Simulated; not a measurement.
# AlN: a point defect seen from the nuclei (Sb on an N site), part 2 of 3

How do the nuclei near a point defect see it? The defect is Sb on an N site in AlN (cell charge 0), first unrelaxed. The cell is a supercell built from an entry of the Crystallography Open Database (COD) (the entry's cell lengths or inner coordinates differ somewhat from later room-temperature determinations). Planned: a single point, then a relaxation, then a check of chi_scale.

DFT, PBE, plane-wave PAW, default files, scalar-relativistic, as far as a step names no other. Earlier steps stand in the parts before.

### 3 Ions relaxed

The COD entry's cell or inner coordinates are ideal or old and differ from later refinements, so a difference from it is no clean test against experiment.

input.yaml, as its differences from that of step 2:

```diff
@@ -52 +52,8 @@
     contact_densities: true
+  write_density: true
+  write_potential: true
+  elf: true
+  volumetric_format: npy
+relax:
+  f_tol: 0.03
+  max_steps: 40
```

On the command line:

```console
dft run input.yaml --threads 1 --pin off --max-ram 3072MiB --backend cpu --events-out ev --progress --plain --runs-dir out
```

The log of the run:

```text
Warning: output.stress: scf.convergence.dr2_threshold = 1e-7 eV (the SCF's general default) is looser than the 3.2e-9 eV advised for a printed stress (1e-10 eV for each atom of the cell: 32). What an SCF threshold leaves in a stress goes as its square root, and in the free energy as the threshold itself, and one threshold admits the most on a small cell: of the crystals measured, under no hybrid functional and no lock of the moments, on runs that ended without the residual-converged pass, on stresses that held no estimate of that error, the worst erred by over 100 MPa in a component at 1e-7 eV an atom and by under 5 at 1e-10. Every solve of this run answers to scf.convergence.dr2_threshold, and the tensor of one is reported: a single SCF on the reported geometry and on this run's grids (its basis.xc_grid and basis.ecutrho_ratio typed), with scf.convergence.dr2_threshold at 3.2e-9 eV or tighter, prints it and tightens no other solve. Else set scf.convergence.dr2_threshold to 3.2e-9 eV or tighter. The threshold is an SCF's pass mark: one that does not reach it within its budget of iterations ends unconverged, or closes short of it on a stop that the run arms, and scf.convergence.dr2_threshold's page says what that costs each kind of run
Warning: RAYON_NUM_THREADS=1 ignored (pool sized by the plan → 1); use --threads N
Sb: output.efg is read without spin–orbit coupling, which moves field gradients at and beside such atoms by some per cent and up to a factor of two; PAW files take it under magnetization.noncollinear and magnetization.spin_orbit
[... 10 set-up lines as earlier in the session ...]
Crystal: 32 atoms, lattice volume = 334.422 Å³
Basis set: ecut = 420 eV, 6537 PW (Γ), exchange–correlation on 90×90×144 points (8 copies of the dense FFT grid, shifted against one another)
Bands: 101, of which v1, the nominal top of the filled ones, is band 69 counted from 1 (68 counted from 0)
[... 2 set-up lines as earlier in the session ...]
k-points: 8 of 32 (time reversal used)
[... 10 set-up lines as earlier in the session ...]
SCF iter   1: F=—  HF=-20873.077560 eV  |F-HF|=—  |Δ(HF+E_count)|=         —  Δρ=3.98e-2  dr2=3.25e1  ethr=1.77e-3  ⟨swp⟩=6.5  Hψ=3814  notcnv=0  defer=81
preconditioner: auto → Kerker (q_TF=auto, 2.354 Å⁻¹)  [metal: Δε(μ)=0.016 eV  Ē_g=12.912 eV  σ=0.010 eV  W_gap=0.36  n_scr=72 (ndim 8)  ℏωp=23.0 eV  f_vac=0.000  D(μ)=3.67/eV (n_scr^D=22)]
SCF iter   2: F=—  HF=-20869.731244 eV  |F-HF|=—  |Δ(HF+E_count)|=    3.35e0  Δρ=2.49e-2  dr2=1.77e1  ethr=1.77e-3  ⟨swp⟩=2.0  Hψ=1391  notcnv=0  defer=193
preconditioner: auto → Resta (q_TF=auto, 2.354 Å⁻¹)  ε∞=4.2  [insulator: Δε(μ)=0.318 eV  Ē_g=12.914 eV  σ=0.010 eV  W_gap=1.00  n_scr=72 (ndim 8)  ℏωp=23.0 eV  f_vac=0.000  D(μ)=0.00/eV (n_scr^D=0)  ε∞_Penn≈4.2]
SCF iter   3: F=—  HF=-20865.058170 eV  |F-HF|=—  |Δ(HF+E_count)|=    4.67e0  Δρ=1.36e-2  dr2=2.05e0  ethr=1.77e-3  ⟨swp⟩=3.6  Hψ=1516  notcnv=0  defer=202
SCF iter   4: F=—  HF=-20864.492579 eV  |F-HF|=—  |Δ(HF+E_count)|=   5.66e-1  Δρ=7.08e-3  dr2=2.82e-1  ethr=1.48e-3  ⟨swp⟩=4.4  Hψ=1360  notcnv=0  defer=199
SCF iter   5: F=—  HF=-20864.436552 eV  |F-HF|=—  |Δ(HF+E_count)|=   5.60e-2  Δρ=3.16e-3  dr2=8.54e-2  ethr=2.04e-4  ⟨swp⟩=5.0  Hψ=1544  notcnv=0  defer=210
SCF iter   6: F=—  HF=-20864.415669 eV  |F-HF|=—  |Δ(HF+E_count)|=   2.09e-2  Δρ=1.11e-3  dr2=6.05e-3  ethr=6.19e-5  ⟨swp⟩=4.8  Hψ=1103  notcnv=0  defer=208
SCF iter   7: F=—  HF=-20864.412003 eV  |F-HF|=—  |Δ(HF+E_count)|=   3.67e-3  Δρ=2.92e-4  dr2=2.83e-4  ethr=4.38e-6  ⟨swp⟩=4.5  Hψ=1443  notcnv=0  defer=201
SCF iter   8: F=—  HF=-20864.412017 eV  |F-HF|=—  |Δ(HF+E_count)|=   1.45e-5  Δρ=9.41e-5  dr2=3.35e-5  ethr=2.05e-7  ⟨swp⟩=2.0  Hψ=1263  notcnv=0  defer=200
SCF iter   9: F=-20864.412014 eV  HF=-20864.412016 eV  |F-HF|=1.99e-6  |Δ(HF+E_count)|=   1.12e-6  Δρ=3.50e-5  dr2=4.18e-6  ethr=1.63e-8  ⟨swp⟩=10.0  Hψ=6120  notcnv=0
SCF 1 converged in 9 iterations: F = -20864.412014 eV  dr2 = 4.18e-6
relax step   1: F+E_penalty+E_count = -20864.41201385 eV  Δ(F+E_penalty+E_count) = +0.000e0 eV  max|allowed force component| = 1.939e1 eV/Å  Δτ_max = 0.0000 Å  (9 SCF iters, dr2 threshold 2.25e-5 eV, accepted)
Initial density: handed on by an earlier stage of this run
Initial wavefunctions: those handed on with the density
iter 1 solved again at ethr=2.33e-4 eV; its pass at ethr=3.10e-3 eV (dr2=3.21e-1 eV) is discarded
SCF iter   1: F=—  HF=-20874.180152 eV  |F-HF|=—  |Δ(HF+E_count)|=         —  Δρ=1.13e-2  dr2=3.26e-1  ethr=2.33e-4  ⟨swp⟩=1.0  Hψ=3903  notcnv=0  defer=181
preconditioner: auto → Resta (q_TF=auto, 2.354 Å⁻¹)  ε∞=4.1  [insulator: Δε(μ)=2.200 eV  Ē_g=13.025 eV  σ=0.010 eV  W_gap=1.00  n_scr=72 (ndim 8)  ℏωp=23.0 eV  f_vac=0.000  D(μ)=0.00/eV (n_scr^D=0)  ε∞_Penn≈4.1]
SCF iter   2: F=—  HF=-20874.150531 eV  |F-HF|=—  |Δ(HF+E_count)|=   2.96e-2  Δρ=6.18e-3  dr2=8.97e-2  ethr=2.33e-4  ⟨swp⟩=2.5  Hψ=988  notcnv=0  defer=181
SCF iter   3: F=—  HF=-20874.144247 eV  |F-HF|=—  |Δ(HF+E_count)|=   6.28e-3  Δρ=2.14e-3  dr2=1.52e-2  ethr=6.50e-5  ⟨swp⟩=2.0  Hψ=1199  notcnv=0  defer=205
SCF iter   4: F=—  HF=-20874.141156 eV  |F-HF|=—  |Δ(HF+E_count)|=   3.09e-3  Δρ=3.96e-4  dr2=5.97e-4  ethr=1.10e-5  ⟨swp⟩=2.0  Hψ=1134  notcnv=0  defer=205
SCF iter   5: F=—  HF=-20874.141116 eV  |F-HF|=—  |Δ(HF+E_count)|=   3.98e-5  Δρ=1.59e-4  dr2=9.32e-5  ethr=7.25e-8  ⟨swp⟩=8.0  Hψ=5725  notcnv=0
SCF iter   6: F=-20874.141103 eV  HF=-20874.141104 eV  |F-HF|=1.40e-6  |Δ(HF+E_count)|=   1.18e-5  Δρ=5.02e-5  dr2=8.34e-6  ethr=6.75e-8  ⟨swp⟩=9.9  Hψ=6001  notcnv=0
SCF 2 converged in 6 iterations: F = -20874.141103 eV  dr2 = 8.34e-6
relax step   2: F+E_penalty+E_count = -20874.14110251 eV  Δ(F+E_penalty+E_count) = -9.729e0 eV  max|allowed force component| = 7.293e0 eV/Å  Δτ_max = 0.1992 Å  (6 SCF iters, dr2 threshold 1.00e-4 eV, accepted)
SCF iter   1: F=—  HF=-20876.781439 eV  |F-HF|=—  |Δ(HF+E_count)|=         —  Δρ=8.99e-3  dr2=2.80e-1  ethr=1.86e-3  ⟨swp⟩=5.0  Hψ=2458  notcnv=0  defer=159
preconditioner: auto → Resta (q_TF=auto, 2.354 Å⁻¹)  ε∞=4.1  [insulator: Δε(μ)=0.666 eV  Ē_g=13.003 eV  σ=0.010 eV  W_gap=1.00  n_scr=72 (ndim 8)  ℏωp=23.0 eV  f_vac=0.000  D(μ)=0.00/eV (n_scr^D=0)  ε∞_Penn≈4.1]
SCF iter   2: F=—  HF=-20876.730823 eV  |F-HF|=—  |Δ(HF+E_count)|=   5.06e-2  Δρ=4.77e-3  dr2=6.68e-2  ethr=2.03e-4  ⟨swp⟩=2.0  Hψ=988  notcnv=0  defer=204
SCF iter   3: F=—  HF=-20876.720810 eV  |F-HF|=—  |Δ(HF+E_count)|=   1.00e-2  Δρ=1.63e-3  dr2=8.65e-3  ethr=4.84e-5  ⟨swp⟩=2.1  Hψ=1049  notcnv=0  defer=204
SCF iter   4: F=—  HF=-20876.719257 eV  |F-HF|=—  |Δ(HF+E_count)|=   1.55e-3  Δρ=4.16e-4  dr2=6.28e-4  ethr=6.27e-6  ⟨swp⟩=2.0  Hψ=1147  notcnv=0  defer=204
SCF iter   5: F=—  HF=-20876.719224 eV  |F-HF|=—  |Δ(HF+E_count)|=   3.36e-5  Δρ=1.19e-4  dr2=5.01e-5  ethr=7.25e-8  ⟨swp⟩=8.5  Hψ=5531  notcnv=0
SCF iter   6: F=-20876.719219 eV  HF=-20876.719220 eV  |F-HF|=5.91e-7  |Δ(HF+E_count)|=   4.14e-6  Δρ=4.24e-5  dr2=5.57e-6  ethr=3.63e-8  ⟨swp⟩=9.8  Hψ=6074  notcnv=0
SCF 3 converged in 6 iterations: F = -20876.719219 eV  dr2 = 5.57e-6
relax step   3: F+E_penalty+E_count = -20876.71921914 eV  Δ(F+E_penalty+E_count) = -2.578e0 eV  max|allowed force component| = 2.419e0 eV/Å  Δτ_max = 0.1984 Å  (6 SCF iters, dr2 threshold 1.00e-4 eV, accepted)
[... 8 lines left out ...]
relax step   4: F+E_penalty+E_count = -20877.31825374 eV  Δ(F+E_penalty+E_count) = -5.990e-1 eV  max|allowed force component| = 7.451e-1 eV/Å  Δτ_max = 0.1799 Å  (6 SCF iters, dr2 threshold 1.00e-4 eV, accepted)
[... 7 lines left out ...]
relax step   5: F+E_penalty+E_count = -20877.43891289 eV  Δ(F+E_penalty+E_count) = -1.207e-1 eV  max|allowed force component| = 4.041e-1 eV/Å  Δτ_max = 0.1020 Å  (5 SCF iters, dr2 threshold 5.27e-5 eV, accepted)
[... 8 lines left out ...]
relax step   6: F+E_penalty+E_count = -20877.46988360 eV  Δ(F+E_penalty+E_count) = -3.097e-2 eV  max|allowed force component| = 3.123e-1 eV/Å  Δτ_max = 0.1200 Å  (6 SCF iters, dr2 threshold 1.55e-5 eV, accepted)
[... 7 lines left out ...]
relax step   7: F+E_penalty+E_count = -20877.47962296 eV  Δ(F+E_penalty+E_count) = -9.739e-3 eV  max|allowed force component| = 1.931e-1 eV/Å  Δτ_max = 0.0306 Å  (5 SCF iters, dr2 threshold 2.87e-5 eV, accepted)
[... 6 lines left out ...]
relax step   8: F+E_penalty+E_count = -20877.48636067 eV  Δ(F+E_penalty+E_count) = -6.738e-3 eV  max|allowed force component| = 2.147e-2 eV/Å  Δτ_max = 0.0097 Å  (4 SCF iters, dr2 threshold 1.43e-5 eV, accepted)
iter 1 solved again at ethr=7.38e-9 eV; its pass at ethr=3.10e-3 eV (dr2=1.02e-5 eV) is discarded
SCF iter   1: F=—  HF=-20877.485810 eV  |F-HF|=—  |Δ(HF+E_count)|=         —  Δρ=5.13e-5  dr2=1.02e-5  ethr=7.38e-9  ⟨swp⟩=1.0  Hψ=1936  notcnv=0  defer=195
preconditioner: auto → Resta (q_TF=auto, 2.354 Å⁻¹)  ε∞=4.1  [insulator: Δε(μ)=0.725 eV  Ē_g=12.957 eV  σ=0.010 eV  W_gap=1.00  n_scr=72 (ndim 8)  ℏωp=23.0 eV  f_vac=0.000  D(μ)=0.00/eV (n_scr^D=0)  ε∞_Penn≈4.1]
SCF iter   2: F=—  HF=-20877.486363 eV  |F-HF|=—  |Δ(HF+E_count)|=   5.54e-4  Δρ=3.10e-5  dr2=3.88e-6  ethr=7.38e-9  ⟨swp⟩=2.0  Hψ=1113  notcnv=0  defer=195
SCF iter   3: F=—  HF=-20877.486363 eV  |F-HF|=—  |Δ(HF+E_count)|=   2.59e-7  Δρ=1.47e-5  dr2=8.03e-7  ethr=2.81e-9  ⟨swp⟩=2.0  Hψ=1048  notcnv=0  defer=195
SCF iter   4: F=-20877.486363 eV  HF=-20877.486363 eV  |F-HF|=1.99e-9  |Δ(HF+E_count)|=   1.59e-7  Δρ=3.41e-6  dr2=3.18e-8  ethr=7.25e-11  ⟨swp⟩=6.0  Hψ=4638  notcnv=0
SCF 9 converged in 4 iterations: F = -20877.486363 eV  dr2 = 3.18e-8
relax step   9: F+E_penalty+E_count = -20877.48636294 eV  Δ(F+E_penalty+E_count) = -2.269e-6 eV  max|allowed force component| = 2.080e-2 eV/Å  Δτ_max = 0.0000 Å  (4 SCF iters, accepted)
NSCF: frozen V_eff on 8 k-points
the band table was solved once a step of the walk had ended and its energy, with any forces and stress, was formed, with the checks that follow a solve (4769 applications of the Hamiltonian). They found nothing against the state; the energy, forces and stress were not computed again (output.eigenvalues in the input reference)
SCF converged after 4 iterations
Free energy (F): -20877.486363 eV
Harris-Foulkes:  -20877.486363 eV  (|F-HF|=1.99e-9)
Internal energy: -20877.486363 eV  (E = F + TS)
E sigma→0 (E₀):  -20877.486363 eV
Fermi energy:    11.088625 eV
--- Per-component energies (eV) ---
[... 14 lines left out ...]
--- Forces (eV/Å), atoms counted from 1 ---
  atom   1  Al    -0.00000000    -0.00000000     0.00056337
  atom   2  Al    -0.00000000    -0.00000000    -0.00207324
  atom   3  Al    -0.01138508    -0.00657318     0.00686914
  atom   4  Al    -0.00662513    -0.00382502    -0.00155494
  atom   5  Al    -0.00000000     0.01314635     0.00686914
  atom   6  Al    -0.00000000     0.00765004    -0.00155494
[... 26 lines left out ...]
  max |Σ_I F_I| component: 4.67e-5 eV/Å
--- Stress (GPa, compression-positive) ---
       19.437219       0.000000       0.000000
        0.000000      19.437219       0.000000
        0.000000       0.000000      18.625887
  P = ⅓ Tr σ = 19.1668 GPa (191.668 kbar)
--- PAW observables at the nuclei: V_zz in 10²¹ V/m², potentials from the cell's mean, atoms counted from 1 ---
  atom   1  Al V_zz =    +2.704272   η = 0.0000   by run symmetry: allowed   C_q = +9.5860 MHz
            electrostatic potential = -1232.563621 V   contact ρ = 10081.563830 e/Å³
  atom   2  Al V_zz =    +2.386564   η = 0.0000   by run symmetry: allowed   C_q = +8.4598 MHz
            electrostatic potential = -1231.540843 V   contact ρ = 10081.318593 e/Å³
  atom   3  Al V_zz =    -0.805865   η = 0.9117   by run symmetry: allowed   C_q = -2.8566 MHz
            electrostatic potential = -1232.167420 V   contact ρ = 10081.400594 e/Å³
  atom   4  Al V_zz =    -0.649573   η = 0.7389   by run symmetry: allowed   C_q = -2.3026 MHz
            electrostatic potential = -1232.448662 V   contact ρ = 10081.659012 e/Å³
  atom   5  Al V_zz =    -0.805865   η = 0.9117   by run symmetry: allowed   C_q = -2.8566 MHz
            electrostatic potential = -1232.167420 V   contact ρ = 10081.400604 e/Å³
  atom   6  Al V_zz =    -0.649573   η = 0.7389   by run symmetry: allowed   C_q = -2.3026 MHz
            electrostatic potential = -1232.448662 V   contact ρ = 10081.659010 e/Å³
  atom   7  Al V_zz =    -0.805865   η = 0.9117   by run symmetry: allowed   C_q = -2.8566 MHz
            electrostatic potential = -1232.167420 V   contact ρ = 10081.400594 e/Å³
  atom   8  Al V_zz =    -0.649573   η = 0.7389   by run symmetry: allowed   C_q = -2.3026 MHz
            electrostatic potential = -1232.448662 V   contact ρ = 10081.659012 e/Å³
  atom   9  Al V_zz =    +0.586266   η = 0.9324   by run symmetry: allowed   C_q = +2.0782 MHz
            electrostatic potential = -1233.397096 V   contact ρ = 10082.950929 e/Å³
  atom  10  Al V_zz =    +1.333696   η = 0.9556   by run symmetry: allowed   C_q = +4.7276 MHz
            electrostatic potential = -1232.570990 V   contact ρ = 10081.715544 e/Å³
  atom  11  Al V_zz =    +0.586266   η = 0.9324   by run symmetry: allowed   C_q = +2.0782 MHz
            electrostatic potential = -1233.397096 V   contact ρ = 10082.950932 e/Å³
  atom  12  Al V_zz =    +1.333696   η = 0.9556   by run symmetry: allowed   C_q = +4.7276 MHz
            electrostatic potential = -1232.570990 V   contact ρ = 10081.715546 e/Å³
  atom  13  Al V_zz =    +0.586266   η = 0.9324   by run symmetry: allowed   C_q = +2.0782 MHz
            electrostatic potential = -1233.397096 V   contact ρ = 10082.950929 e/Å³
  atom  14  Al V_zz =    +1.333696   η = 0.9556   by run symmetry: allowed   C_q = +4.7276 MHz
            electrostatic potential = -1232.570990 V   contact ρ = 10081.715544 e/Å³
  atom  15  Al V_zz =    +1.180875   η = 0.0000   by run symmetry: allowed   C_q = +4.1859 MHz
            electrostatic potential = -1232.190820 V   contact ρ = 10081.353955 e/Å³
  atom  16  Al V_zz =    -0.291091   η = 0.0000   by run symmetry: allowed   C_q = -1.0318 MHz
            electrostatic potential = -1232.272057 V   contact ρ = 10081.525957 e/Å³
  atom  17  Sb V_zz =   +12.854393   η = 0.0000   by run symmetry: allowed   C_q = -168.7741 MHz
            electrostatic potential = -8411.946981 V   contact ρ = 1350054.796303 e/Å³
  atom  18  N  V_zz =    +1.220926   η = 0.0000   by run symmetry: allowed   C_q = +0.6034 MHz
            electrostatic potential = -517.126333 V   contact ρ = 1412.807406 e/Å³
  atom  19  N  V_zz =    -3.854702   η = 0.4994   by run symmetry: allowed   C_q = -1.9051 MHz
            electrostatic potential = -518.044524 V   contact ρ = 1413.099798 e/Å³
  atom  20  N  V_zz =    -1.047885   η = 0.9220   by run symmetry: allowed   C_q = -0.5179 MHz
            electrostatic potential = -517.827447 V   contact ρ = 1412.518805 e/Å³
  atom  21  N  V_zz =    -3.854702   η = 0.4994   by run symmetry: allowed   C_q = -1.9051 MHz
            electrostatic potential = -518.044524 V   contact ρ = 1413.099798 e/Å³
  atom  22  N  V_zz =    -1.047885   η = 0.9220   by run symmetry: allowed   C_q = -0.5179 MHz
            electrostatic potential = -517.827447 V   contact ρ = 1412.518805 e/Å³
  atom  23  N  V_zz =    -3.854702   η = 0.4994   by run symmetry: allowed   C_q = -1.9051 MHz
            electrostatic potential = -518.044524 V   contact ρ = 1413.099798 e/Å³
  atom  24  N  V_zz =    -1.047885   η = 0.9220   by run symmetry: allowed   C_q = -0.5179 MHz
            electrostatic potential = -517.827447 V   contact ρ = 1412.518805 e/Å³
  atom  25  N  V_zz =    -1.399651   η = 0.6718   by run symmetry: allowed   C_q = -0.6918 MHz
            electrostatic potential = -517.411845 V   contact ρ = 1412.776792 e/Å³
  atom  26  N  V_zz =    -2.579055   η = 0.4946   by run symmetry: allowed   C_q = -1.2747 MHz
            electrostatic potential = -518.233599 V   contact ρ = 1412.796813 e/Å³
  atom  27  N  V_zz =    -1.399651   η = 0.6718   by run symmetry: allowed   C_q = -0.6918 MHz
            electrostatic potential = -517.411845 V   contact ρ = 1412.776792 e/Å³
  atom  28  N  V_zz =    -2.579055   η = 0.4946   by run symmetry: allowed   C_q = -1.2747 MHz
            electrostatic potential = -518.233599 V   contact ρ = 1412.796813 e/Å³
  atom  29  N  V_zz =    -1.399651   η = 0.6718   by run symmetry: allowed   C_q = -0.6918 MHz
            electrostatic potential = -517.411845 V   contact ρ = 1412.776792 e/Å³
  atom  30  N  V_zz =    -2.579055   η = 0.4946   by run symmetry: allowed   C_q = -1.2747 MHz
            electrostatic potential = -518.233599 V   contact ρ = 1412.796813 e/Å³
  atom  31  N  V_zz =    -0.469647   η = 0.0000   by run symmetry: allowed   C_q = -0.2321 MHz
            electrostatic potential = -517.554009 V   contact ρ = 1412.564166 e/Å³
  atom  32  N  V_zz =    +0.272456   η = 0.0000   by run symmetry: allowed   C_q = +0.1347 MHz
            electrostatic potential = -517.630072 V   contact ρ = 1412.685150 e/Å³
--- Band table (eV; the first three rows and the last of 8) ---
[... 4 lines left out ...]
--- Relaxed structure (9 steps of the walk, 9 accepted, 0 SCFs on fresh bases) ---
  F+E_penalty+E_count = -20877.48636294 eV   max|allowed force component| = 2.080e-2 eV/Å
  atoms:
[... 32 lines left out ...]
--- Löwdin populations: 32 sites ---
  site symbol       q [e]
[... 32 lines left out ...]
  spilling = 0.008025 (of n_electrons = 138.000000)
```

Wall time 3.9 min (1 thread of Arm Neoverse V1, shared host); peak memory 0.75 GiB.

The steps of the relaxation:

```csv
step,energy change (eV),largest force component (eV/Å)
1,0.0000,19.394
2,-9.7291,7.293
3,-12.3072,2.419
4,-12.9062,0.745
5,-13.0269,0.404
6,-13.0579,0.312
7,-13.0676,0.193
8,-13.0743,0.021
9,-13.0743,0.021
```

Atom 1 (Al) moved farthest, 0.764 Å; the mean move was 0.141 Å.

State: gap on the mesh 0.73 eV, largest force 0.021 eV/Å, pressure 19.2 GPa.

Beside the values of step 2 (V_zz in 10²¹ V/m²; 9 of 16 rows, with the four largest changes of size):

```csv
site,atoms,"V_zz, PBE","V_zz, PBE relaxed","η, PBE","η, PBE relaxed"
Sb,17,1.68,12.85,0.00,0.00
Al1,1,-4.12,2.70,0.00,0.00
Al9,"9, 11, 13",-4.30,0.59,0.11,0.93
N25,"25, 27, 29",-0.41,-1.40,0.07,0.67
N26,"26, 28, 30",-0.44,-2.58,0.28,0.49
Al2,2,0.31,2.39,0.00,0.00
N19,"19, 21, 23",-0.68,-3.85,0.13,0.50
Al3,"3, 5, 7",0.25,-0.81,0.03,0.91
Al15,15,0.21,1.18,0.00,0.00
```

Like atoms gathered into sites: 11 of 16, those nearest the defect, the farthest of each element and the two largest gradients.

```csv
site,atoms,distance from the defect (Å),V_zz (10²¹ V/m²),η,C_Q (MHz)
Sb,17,0.00,12.85,0.00,-169 (¹²¹Sb)
Al9,"9, 11, 13",2.29,0.59,0.93,2.08 (²⁷Al)
Al1,1,2.35,2.70,0.00,9.59 (²⁷Al)
N26,"26, 28, 30",3.01,-2.58,0.49,-1.27 (¹⁴N)
N19,"19, 21, 23",3.13,-3.85,0.50,-1.91 (¹⁴N)
Al2,2,3.40,2.39,0.00,8.46 (²⁷Al)
Al3,"3, 5, 7",3.49,-0.81,0.91,-2.86 (²⁷Al)
N25,"25, 27, 29",3.49,-1.40,0.67,-0.692 (¹⁴N)
Al15,15,3.70,1.18,0.00,4.19 (²⁷Al)
Al16,16,5.36,-0.29,0.00,-1.03 (²⁷Al)
N20,"20, 22, 24",5.62,-1.05,0.92,-0.518 (¹⁴N)
```

Direction of the V_zz axis (Cartesian unit vector):

```csv
site,atom,x,y,z
Al1,1,0.00,0.00,1.00
Al2,2,0.00,0.00,1.00
Al4,4,0.62,0.36,0.69
Al15,15,0.00,0.00,1.00
Al16,16,0.00,0.00,1.00
Sb,17,0.00,0.00,1.00
N18,18,0.00,0.00,1.00
```

The sizes of the gradients above 0.15 moved by over a factor of two in the median, over a factor of two at the site that moves most (small gradients counted from 0.15; N18, -0.020 to 1.22), with a change of sign at Al1, Al9, Al3 and others.

Density in a lattice plane of the grid's cell (edges 6.23 and 9.96 Å, at 0.326 of the third edge), which holds Al and Sb and N.

Ten even steps from ' ' (0.06 e/Å³) to '@' (17.07 e/Å³):
```
                            
                            
                            
                            
    ..                      
  ..::..        ..::..      
    ..            ....      
                            
                            
                            
                            
                            
                            
                            
                  ..        
  ..==::        ..::..      
  ::@@**          ....      
    ....                    
                            
                            
```
Columns run along the first of these edges and rows up along the second, over one cell in 14 and 20 even steps from the bottom left corner. Atoms in the plane (fractional): Al at (0.17, 0.92), Al at (0.17, 0.50), Al at (0.66, 0.00), Al at (0.67, 0.51), Sb at (0.17, 0.16), N at (0.17, 0.70), N at (0.66, 0.20), N at (0.67, 0.69).

ELF in the same plane.

Ten even steps from '0' (0.00) to '9' (0.86):
```
71004788401788
81005877412578
42223453100245
25774211344211
79898416999831
89159528926952
69898317978841
26984102799510
31112343111234
81005888100588
83006888401788
52113565311466
22222222111122
66556512566412
95347836989936
62004736915946
51003624989825
54125512799513
47776211111111
24763356100464
```
Columns run along the first of these edges and rows up along the second, over one cell in 14 and 20 even steps from the bottom left corner. Atoms in the plane (fractional): Al at (0.17, 0.92), Al at (0.17, 0.50), Al at (0.66, 0.00), Al at (0.67, 0.51), Sb at (0.17, 0.16), N at (0.17, 0.70), N at (0.66, 0.20), N at (0.67, 0.69).

Both are smooth fields of the valence electrons: close to the nuclei they are not physical.

Outside the cores ELF peaks at 0.89 on the N–Al line, 0.8 Å from N; 0.89 on the Al–Sb line, 0.8 Å from Al; 0.88 beside N, off the lines to its neighbours, 0.7 Å from N.

[end of part 2 of 3]
